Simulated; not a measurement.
# GaC3: a listed cell, distorted in several ways

A set of self-consistent runs on GaC3 under moves of single atoms, random distortions, further strains and shifts, swapped elements, distortions that keep the symmetry, to map its energy surface near the listed cell.

Computed with an electronic-structure code (DFT PBE, scalar-relativistic, plane waves, PAW, unless a step's input says otherwise).

## (1) The starting structure

It takes space group Pm-3m (No. 221, cubic). Conventional cell: a = 3.319 Å, b = 3.319 Å, c = 3.319 Å, α = 90.00°, β = 90.00°, γ = 90.00°. Around Ga (site symmetry m-3m) lie 12 C at 2.35 Å. Around C (site symmetry 4/mmm) lie 8 C at 2.35 Å and 4 Ga at 2.35 Å.

Structure file:

```cif
data_structure
_symmetry_space_group_name_H-M 'Pm-3m'
_symmetry_Int_Tables_number 221
_cell_length_a 3.3189
_cell_length_b 3.3189
_cell_length_c 3.3189
_cell_angle_alpha 90.000
_cell_angle_beta 90.000
_cell_angle_gamma 90.000
_cell_volume 36.56
loop_
_atom_site_label
_atom_site_type_symbol
_atom_site_symmetry_multiplicity
_atom_site_Wyckoff_symbol
_atom_site_fract_x
_atom_site_fract_y
_atom_site_fract_z
_atom_site_occupancy
Ga1 Ga 1 a 0.00000 0.00000 0.00000 1
C1 C 3 c 0.00000 0.50000 0.50000 1
```

The structure comes from the Materials Project (structure only).

## (2) One element swapped, cell strained: Ga → Tl, first probe

What differs from the listed cell: Tl takes all sites of Ga, and lengths are scaled by 1.039 as a first guess of the size; strain xx, yy, zz, yz, xz, xy = +2.8, +2.8, +2.8, +0.0, +0.0, +0.0 %.

input.yaml

```yaml
crystal:
  lattice:
    - [3.5452656038, 0.0, 0.0]
    - [0.0, 3.5452656038, 0.0]
    - [0.0, 0.0, 3.5452656038]
  atoms:
    - { symbol: Tl, position: [0.0, 0.0, 0.0] }
    - { symbol: C, position: [0.0, 0.5, 0.5] }
    - { symbol: C, position: [0.5, 0.0, 0.5] }
    - { symbol: C, position: [0.5, 0.5, 0.0] }
basis:
  ecutwfc: 420
kpoints:
  mp_grid: { grid: [6, 6, 6] }
hamiltonian:
  xc: pbe
scf:
  occupations: { method: gaussian, width: 0.1 }
output:
  forces: true
  stress: true
  eigenvalues: true
```

Started as:

```sh
dft run input.yaml --threads 1 --pin off --max-ram 1331MiB --backend cpu --events-out ev --progress --plain --runs-dir out
```

Standard output, cut to the lines that bear on the results:

```text
[...]
SCF converged after 6 iterations
Free energy (F): -12181.535535 eV
[...]
E sigma→0 (E₀):  -12181.530652 eV
Entropy (-TS):   -0.009766 eV (-2.442 meV/atom)
Fermi energy:    11.754715 eV
[...]
--- Forces (eV/Å), atoms counted from 1 ---
  atom   1  Tl    -0.00000000    -0.00000000     0.00000000
  atom   2  C      0.00000000    -0.00000000    -0.00000000
  atom   3  C      0.00000000    -0.00000000     0.00000000
  atom   4  C      0.00000000    -0.00000000     0.00000000
[...]
--- Stress (GPa, compression-positive) ---
       11.948432       0.000000       0.000000
        0.000000      11.948432       0.000000
        0.000000       0.000000      11.948432
  P = ⅓ Tr σ = 11.9484 GPa (119.484 kbar)
--- Band table (eV; the first three rows and the last of 20) ---
  k-point 0: bands = ["-3.7396", "-0.5753", "-0.5753", "0.3781", "0.3781", "0.3781", "5.6009", "5.6009", "7.0338", "7.0338", "7.0338", "10.9737", "12.1554", "12.1554", "12.1554", "14.8238", "14.8238"]
[...]
```

Run time: 3.1 s. Hardware: 1 thread of an x86-64 CPU, shared host; peak memory 0.31 GiB.

## (3) Substitution of an element, cell strained: Ga → Tl

input.yaml, as its differences from that of step 2:

```diff
@@ -13,3 +13,3 @@
 kpoints:
-  mp_grid: { grid: [6, 6, 6] }
+  mp_grid: { grid: [12, 12, 12] }
 hamiltonian:
@@ -22 +22,5 @@
   eigenvalues: true
+  write_density: true
+  write_potential: true
+  elf: true
+  volumetric_format: npy
```

Started as:

```sh
dft run input.yaml --threads 1 --pin off --max-ram 1331MiB --backend cpu --events-out ev --progress --plain --runs-dir out
```

Standard output:

```text
Warning: RAYON_NUM_THREADS=1 ignored (pool sized by the plan → 1); use --threads N
Engine: dft, x86_64-unknown-linux-gnu
Pseudopotentials: kind: paw
Pseudopotential: Tl, paw, valence charge 13, recommended cutoff 420 eV (normal), Tl.paw
Pseudopotential: C, paw, valence charge 4, recommended cutoff 420 eV (normal), C.paw
Functional definition: PBE
  parameter kappa = 0.804
  parameter beta = 0.06672455060314922
  exchange = pbe_x(kappa = kappa, mu = beta*pi^2/3)
  correlation = pbe_c(beta = beta)
Crystal: 4 atoms, lattice volume = 44.560 Å³
Basis set: ecut = 420 eV, 895 PW (Γ), exchange–correlation on 48×48×48 points (8 copies of the dense FFT grid, shifted against one another)
Bands: 17, of which v1, the nominal top of the filled ones, is band 13 counted from 1 (12 counted from 0)
Symmetry: 48 space group operations
Space group: Pm-3m (ITA 221), of the structure as read, at distance tolerance 3.5e-5 Å
k-points: 84 of 1728
Non-local potential: Tl, projectors of the file, l = 0: 2, l = 1: 2, l = 2: 2, l = 3: 1
Non-local potential: C, projectors of the file, l = 0: 2, l = 1: 2, l = 2: 1
PAW form: soft (Blöchl's): semilocal exchange-correlation on the pseudo side does not see the compensation charge
PAW one-centre angular grid: Tl, 590 points (default); XC on 64 Gauss nodes
PAW one-centre angular grid: C, 110 points (default); XC on 64 Gauss nodes
Initial density: superposition of atomic densities (neutral atoms: chi_scale 0, normalization atom), corrected by the library's trained network
Initial wavefunctions: pseudopotential atomic-orbital guess
Functional: x = pbe(κ = 0.804, μ = 0.2195149727645171), c = pbe(β = 0.06672455060314922)
SCF iter   1: F=—  HF=-12181.517631 eV  |F-HF|=—  |Δ(HF+E_count)|=         —  Δρ=8.83e-3  dr2=1.49e-2  ethr=1.77e-3  ⟨swp⟩=5.2  Hψ=6604  notcnv=0
preconditioner: auto → none  [metal: Δε(μ)=0.012 eV  Ē_g=10.012 eV  σ=0.100 eV  W_gap=0.07  n_scr=6 (ndim 8)  ℏωp=27.8 eV  f_vac=0.000  D(μ)=3.01/eV (n_scr^D=26)  sad-step TF]
SCF iter   2: F=—  HF=-12181.516802 eV  |F-HF|=—  |Δ(HF+E_count)|=   8.29e-4  Δρ=4.84e-3  dr2=4.83e-3  ethr=5.95e-5  ⟨swp⟩=1.3  Hψ=2192  notcnv=0
SCF iter   3: F=—  HF=-12181.516202 eV  |F-HF|=—  |Δ(HF+E_count)|=   5.99e-4  Δρ=2.60e-4  dr2=1.26e-5  ethr=1.93e-5  ⟨swp⟩=2.4  Hψ=2235  notcnv=0
SCF iter   4: F=—  HF=-12181.516329 eV  |F-HF|=—  |Δ(HF+E_count)|=   1.26e-4  Δρ=1.16e-4  dr2=5.85e-6  ethr=5.06e-8  ⟨swp⟩=2.0  Hψ=2470  notcnv=0
iter 5 did not close the SCF: its close was put off for the readings that it lacked (scf_convergence_deferred on its scf_iter line)
SCF iter   5: F=-12181.516327 eV  HF=-12181.516327 eV  |F-HF|=6.58e-8  |Δ(HF+E_count)|=   1.62e-6  Δρ=1.49e-5  dr2=4.32e-8  ethr=2.34e-8  ⟨swp⟩=2.0  Hψ=2326  notcnv=0
SCF iter   6: F=-12181.516327 eV  HF=-12181.516327 eV  |F-HF|=1.30e-9  |Δ(HF+E_count)|=   7.08e-8  Δρ=3.11e-6  dr2=2.18e-9  ethr=1.73e-10  ⟨swp⟩=5.5  Hψ=8423  notcnv=0
SCF 1 converged in 6 iterations: F = -12181.516327 eV  dr2 = 2.18e-9
SCF converged after 6 iterations
Free energy (F): -12181.516327 eV
Harris-Foulkes:  -12181.516327 eV  (|F-HF|=1.30e-9)
Internal energy: -12181.500916 eV  (E = F + TS)
E sigma→0 (E₀):  -12181.508622 eV
Entropy (-TS):   -0.015411 eV (-3.853 meV/atom)
Fermi energy:    11.724829 eV
--- Per-component energies (eV) ---
  E_band       = 87.971917
  E_kinetic    = 573.193593
  E_local      = -910.396026  (includes V_loc(G=0)·N_el)
  E_nonlocal   = 405.266701
  E_hartree    = 313.252580
  E_xc         = -366.191864
  E_vxc        = -309.915640  (∫ρ·V_xc dr)
  E_paw        = -10463.594270  (= ΣΔE_a)
  E_vpaw       = -296.681167  (= ΣTr[D̂ρ^β])
  E_aug_tail   = 0.000038  (compensation charges beyond the density's cutoff)
  E_ewald      = -1733.031669
  E_smearing   = -0.015411  (= −TS)
  E_closure    = 0.000000  (closes the sum)
  Σ components = -12181.516327   (vs F -12181.516327, Δ=0.00e0)
--- Forces (eV/Å), atoms counted from 1 ---
  atom   1  Tl    -0.00000000     0.00000000    -0.00000000
  atom   2  C      0.00000000     0.00000000    -0.00000000
  atom   3  C      0.00000000    -0.00000000    -0.00000000
  atom   4  C      0.00000000     0.00000000     0.00000000
  max |Σ_I F_I| component: 1.81e-29 eV/Å
--- Stress (GPa, compression-positive) ---
       12.500282       0.000000       0.000000
        0.000000      12.500282       0.000000
        0.000000       0.000000      12.500282
  P = ⅓ Tr σ = 12.5003 GPa (125.003 kbar)
--- Band table (eV; the first three rows and the last of 84) ---
  k-point 0: bands = ["-3.7405", "-0.5828", "-0.5828", "0.3702", "0.3702", "0.3702", "5.6000", "5.6000", "7.0344", "7.0344", "7.0344", "10.9725", "12.1510", "12.1510", "12.1510", "14.8290", "14.8290"]
  k-point 1: bands = ["-3.6639", "-0.5703", "-0.5650", "0.3391", "0.3391", "0.3715", "5.0173", "5.5532", "7.1383", "7.1383", "7.3878", "11.2977", "12.1370", "12.1370", "12.1461", "14.6984", "14.7466"]
  k-point 2: bands = ["-3.4366", "-0.5417", "-0.5153", "0.2568", "0.2568", "0.3751", "3.9741", "5.4254", "7.4376", "7.4376", "7.8522", "12.0510", "12.0510", "12.1255", "12.1333", "14.3726", "14.5641"]
  k-point 83: bands = ["-1.0996", "-1.0996", "-1.0996", "0.6020", "0.6020", "4.2838", "4.2838", "4.2838", "5.5592", "5.5592", "5.5592", "5.8083", "7.8350", "14.8874", "14.8874", "14.8874", "15.6249"]
```

Run time: 8.8 s. Hardware: 1 thread of an x86-64 CPU, shared host; peak memory 0.35 GiB.

Density in a lattice plane of the grid's cell (edges 3.55 and 3.55 Å, at 0.000 of the third edge), which holds Tl and C.

Values in e/Å³, 12 rows by 12 columns:
```
6.69 5.00 2.42 0.90 0.30 0.17 0.14 0.17 0.30 0.90 2.42 5.00
3.08 2.42 1.27 0.56 0.28 0.22 0.21 0.22 0.28 0.56 1.27 2.42
1.10 0.90 0.56 0.37 0.35 0.42 0.47 0.42 0.35 0.37 0.56 0.90
0.33 0.30 0.28 0.35 0.56 0.89 1.06 0.89 0.56 0.35 0.28 0.30
0.16 0.17 0.22 0.42 0.89 1.39 1.51 1.39 0.89 0.42 0.22 0.17
0.12 0.14 0.21 0.47 1.06 1.51 1.38 1.51 1.06 0.47 0.21 0.14
0.16 0.17 0.22 0.42 0.89 1.39 1.51 1.39 0.89 0.42 0.22 0.17
0.33 0.30 0.28 0.35 0.56 0.89 1.06 0.89 0.56 0.35 0.28 0.30
1.10 0.90 0.56 0.37 0.35 0.42 0.47 0.42 0.35 0.37 0.56 0.90
3.08 2.42 1.27 0.56 0.28 0.22 0.21 0.22 0.28 0.56 1.27 2.42
6.69 5.00 2.42 0.90 0.30 0.17 0.14 0.17 0.30 0.90 2.42 5.00
9.34 6.69 3.08 1.10 0.33 0.16 0.12 0.16 0.33 1.10 3.08 6.69
```
Columns run along the first of these edges and rows up along the second, over one cell in 12 and 12 even steps from the bottom left corner. Atoms in the plane (fractional): Tl at (0.00, 0.00), C at (0.50, 0.50).

ELF in the same plane.

Ten even steps from '0' (0.00) to '9' (0.83):
```
000123432111011123432100
001234332111111123343210
112343322222222222334321
333333222344544322233333
443332234677877643223334
333222357899999875322233
222223579999999997532222
111124689987678998642111
011125799964246999752111
001135899852025899853110
011125799964246999752111
111124689987678998642111
222223579999999997532222
333222357899999875322233
443332234677877643223334
333333222344544322233333
112343322222222222334321
001234332111111123343210
000123432111011123432100
000023432110001123432000
```
Columns run along the first of these edges and rows up along the second, over one cell in 24 and 20 even steps from the bottom left corner. Atoms in the plane (fractional): Tl at (0.00, 0.00), C at (0.50, 0.50).

Both are smooth fields of the valence electrons: close to the nuclei they are not physical.

The highest ELF values outside the cores: 0.83 in the shell around C, 0.6 Å from C.

## (4) Variant: n_extra_bands 1

input.yaml, as its differences from that of step 3:

```diff
@@ -18,9 +18,6 @@
   occupations: { method: gaussian, width: 0.1 }
+  n_extra_bands: 1
 output:
   forces: true
+  eigenvalues: true
   stress: true
-  eigenvalues: true
-  write_density: true
-  write_potential: true
-  elf: true
-  volumetric_format: npy
```

Started as:

```sh
dft run input.yaml --threads 1 --pin off --max-ram 1331MiB --backend cpu --events-out ev --progress --plain --runs-dir out
```

Standard output, cut to the lines that bear on the results:

```text
Warning: RAYON_NUM_THREADS=1 ignored (pool sized by the plan → 1); use --threads N
scf.n_extra_bands = 1 over 13 filled bands (N_el = 25.0): the run solves 14 bands
[...]
Pseudopotentials: kind: paw
Pseudopotential: Tl, paw, valence charge 13, recommended cutoff 420 eV (normal), Tl.paw
Pseudopotential: C, paw, valence charge 4, recommended cutoff 420 eV (normal), C.paw
Functional definition: PBE
[...]
Crystal: 4 atoms, lattice volume = 44.560 Å³
Basis set: ecut = 420 eV, 895 PW (Γ), exchange–correlation on 48×48×48 points (8 copies of the dense FFT grid, shifted against one another)
Bands: 14, of which v1, the nominal top of the filled ones, is band 13 counted from 1 (12 counted from 0)
Symmetry: 48 space group operations
Space group: Pm-3m (ITA 221), of the structure as read, at distance tolerance 3.5e-5 Å
k-points: 84 of 1728
[...]
SCF iter   6: F=-12181.516327 eV  HF=-12181.516327 eV  |F-HF|=7.26e-10  |Δ(HF+E_count)|=   5.42e-8  Δρ=2.95e-6  dr2=2.10e-9  ethr=2.38e-10  ⟨swp⟩=2.0  Hψ=4475  notcnv=0
[...]
SCF converged after 6 iterations
Free energy (F): -12181.516327 eV
[...]
E sigma→0 (E₀):  -12181.508622 eV
Entropy (-TS):   -0.015410 eV (-3.852 meV/atom)
Fermi energy:    11.724827 eV
[...]
--- Forces (eV/Å), atoms counted from 1 ---
  atom   1  Tl    -0.00000000     0.00000000    -0.00000000
  atom   2  C      0.00000000    -0.00000000     0.00000000
  atom   3  C     -0.00000000    -0.00000000     0.00000000
  atom   4  C      0.00000000    -0.00000000     0.00000000
[...]
--- Stress (GPa, compression-positive) ---
       12.500214       0.000000       0.000000
        0.000000      12.500214       0.000000
        0.000000       0.000000      12.500214
  P = ⅓ Tr σ = 12.5002 GPa (125.002 kbar)
--- Band table (eV; the first three rows and the last of 84) ---
  k-point 0: bands = ["-3.7405", "-0.5828", "-0.5828", "0.3702", "0.3702", "0.3702", "5.6000", "5.6000", "7.0344", "7.0344", "7.0344", "10.9725", "12.1510", "12.1510"]
[...]
```

Run time: 7.6 s. Hardware: 1 thread of an x86-64 CPU, shared host; peak memory 0.35 GiB.

```csv
run,ending,energy change,pressure (GPa),gap (eV),force (eV/Å),cycles,time
step 3,converged,0,12.5,0.00,0.00,6,8.8 s
variant,converged,0.0 meV/atom,12.5,0.00,0.00,6,7.6 s
```

Energy and cycle count are those of the reference, so the change (band count) left the result and the number of cycles as they were.

## (5) A distortion of lower symmetry

Against the listed cell: strain xx, yy, zz, yz, xz, xy = +4.8, -1.2, -1.2, +0.3, -1.3, +1.4 %; atoms moved by 0.06 Å root mean square, at most 0.07 Å.

input.yaml

```yaml
crystal:
  lattice:
    - [3.4784566409, 0.044805798, -0.044805798]
    - [0.044805798, 3.2793197609, 0.0085960753]
    - [-0.044805798, 0.0085960753, 3.2793197609]
  atoms:
    - { symbol: Ga, position: [0.0, -0.0132774743, -0.0132774743] }
    - { symbol: C, position: [0.0, 0.4923870899, 0.4923870899] }
    - { symbol: C, position: [0.5021546392, 0.0005321916, 0.5203581927] }
    - { symbol: C, position: [0.4978453608, 0.5203581927, 0.0005321916] }
basis:
  ecutwfc: 420
kpoints:
  mp_grid: { grid: [10, 12, 12] }
hamiltonian:
  xc: pbe
scf:
  occupations: { method: gaussian, width: 0.1 }
output:
  forces: true
  stress: true
  eigenvalues: true
  write_density: true
  write_potential: true
  elf: true
  volumetric_format: npy
```

Started as:

```sh
dft run input.yaml --threads 1 --pin off --max-ram 1331MiB --backend cpu --events-out ev --progress --plain --runs-dir out
```

Standard output, cut to the lines that bear on the results:

```text
Warning: RAYON_NUM_THREADS=1 ignored (pool sized by the plan → 1); use --threads N
[...]
Pseudopotentials: kind: paw
Pseudopotential: Ga, paw, valence charge 13, recommended cutoff 420 eV (normal), Ga.paw
Pseudopotential: C, paw, valence charge 4, recommended cutoff 420 eV (normal), C.paw
Functional definition: PBE
[...]
Crystal: 4 atoms, lattice volume = 37.394 Å³
Basis set: ecut = 420 eV, 737 PW (Γ), exchange–correlation on 48×48×48 points (8 copies of the dense FFT grid, shifted against one another)
Bands: 17, of which v1, the nominal top of the filled ones, is band 13 counted from 1 (12 counted from 0)
Symmetry: 2 space group operations
Space group: C2 (ITA 5), of the structure as read, at distance tolerance 3.3e-5 Å
k-points: 398 of 1440 (time reversal used)
[...]
SCF iter   1: F=—  HF=-4522.987496 eV  |F-HF|=—  |Δ(HF+E_count)|=         —  Δρ=7.30e-3  dr2=1.26e-2  ethr=1.77e-3  ⟨swp⟩=4.5  Hψ=28953  notcnv=0
[...]
SCF converged after 6 iterations
Free energy (F): -4522.985640 eV
[...]
E sigma→0 (E₀):  -4522.980668 eV
Entropy (-TS):   -0.009943 eV (-2.486 meV/atom)
Fermi energy:    10.947311 eV
[...]
--- Forces (eV/Å), atoms counted from 1 ---
  atom   1  Ga     0.00000000     0.20165576     0.20165576
  atom   2  C     -0.00000000    -0.50581398    -0.50581398
  atom   3  C      0.00852546    -0.16233861     0.46650611
  atom   4  C     -0.00852546     0.46650611    -0.16233861
[...]
--- Stress (GPa, compression-positive) ---
        4.292347       1.521334      -1.521334
        1.521335      -4.230923       0.759906
       -1.521335       0.759906      -4.230923
  P = ⅓ Tr σ = -1.3898 GPa (-13.898 kbar)
--- Band table (eV; the first three rows and the last of 398) ---
  k-point 0: bands = ["-5.4885", "-4.2543", "-4.2123", "-4.0462", "-4.0447", "-4.0276", "4.0543", "4.9068", "5.1224", "5.9661", "6.0335", "10.8159", "11.8248", "12.0586", "12.4471", "14.5706", "14.7454"]
[...]
```

Wall time 56 s (1 thread of an x86-64 CPU, shared host); peak memory 0.54 GiB.

Axes a, b and c in the maps are those of this run's conventional cell (a, b, c = 4.626, 4.650, 3.479 Å).

Density in a lattice plane of the grid's cell (edges 4.63 and 4.65 Å, at 1.000 of the third edge), which holds Ga and C.

Ten even steps from ' ' (0.14 e/Å³) to '@' (50.56 e/Å³):
```
==::                                          ::
                                                
                                                
                                                
                                                
                                                
                                                
                      ..::..                    
                    ..++##++..                  
                    ::**@@**::                  
                      ::==::                    
                                                
                                                
                                                
                                                
                                                
                                                
::..                                          ..
##++..                                      ..++
@@**::                                      ::**
```
Columns run along the first of these edges and rows up along the second, over one cell in 24 and 20 even steps from the bottom left corner. Atoms in the plane (fractional): Ga at (1.00, 0.01), Ga at (0.50, 0.51), C at (1.00, 0.51), C at (0.50, 0.01).

ELF in the same plane.

Ten even steps from ' ' (0.02) to '@' (0.84):
```
      ..::::--**@@@@%%**==**%%@@@@**--::::..    
  ....::::::::++##@@@@@@@@@@@@@@##++::::::::....
::::::::......--++##%%@@@@@@%%##++--......::::::
::::::::........::==++**##**++==::........::::::
====--::....  ....::::------::::....  ....::--==
%%%%##++--..........::::::::::..........--++##%%
@@@@@@%%++--::....::::......::::....::--++%%@@@@
%%%%@@@@%%++--::::....      ....::::--++%%@@@@%%
::==%%@@@@##--::::..          ..::::--##@@@@%%==
  ::##@@@@##--::::..    --    ..::::--##@@@@##::
==**%%@@@@**--::::..          ..::::--**@@@@%%**
@@@@@@@@##++::::::::....  ....::::::::++##@@@@@@
@@@@%%##++--......::::::::::::::......--++##%%@@
##**++==::........::::::::::::::........::==++**
----::::....  ....::--======--::....  ....::::--
::::::..........--++##%%%%%%##++--..........::::
....::::....::--++%%@@@@@@@@@@%%++--::....::::..
    ....::::--++%%@@@@%%%%%%@@@@%%++--::::....  
      ..::::--##@@@@%%==::==%%@@@@##--::::..    
--    ..::::--##@@@@##::  ::##@@@@##--::::..    
```
Columns run along the first of these edges and rows up along the second, over one cell in 24 and 20 even steps from the bottom left corner. Atoms in the plane (fractional): Ga at (1.00, 0.01), Ga at (0.50, 0.51), C at (1.00, 0.51), C at (0.50, 0.01).

Both are smooth fields of the valence electrons: close to the nuclei they are not physical.

The highest ELF values outside the cores: 0.85 in the shell around C, 0.6 Å from C.

[end of part 1 of 2]
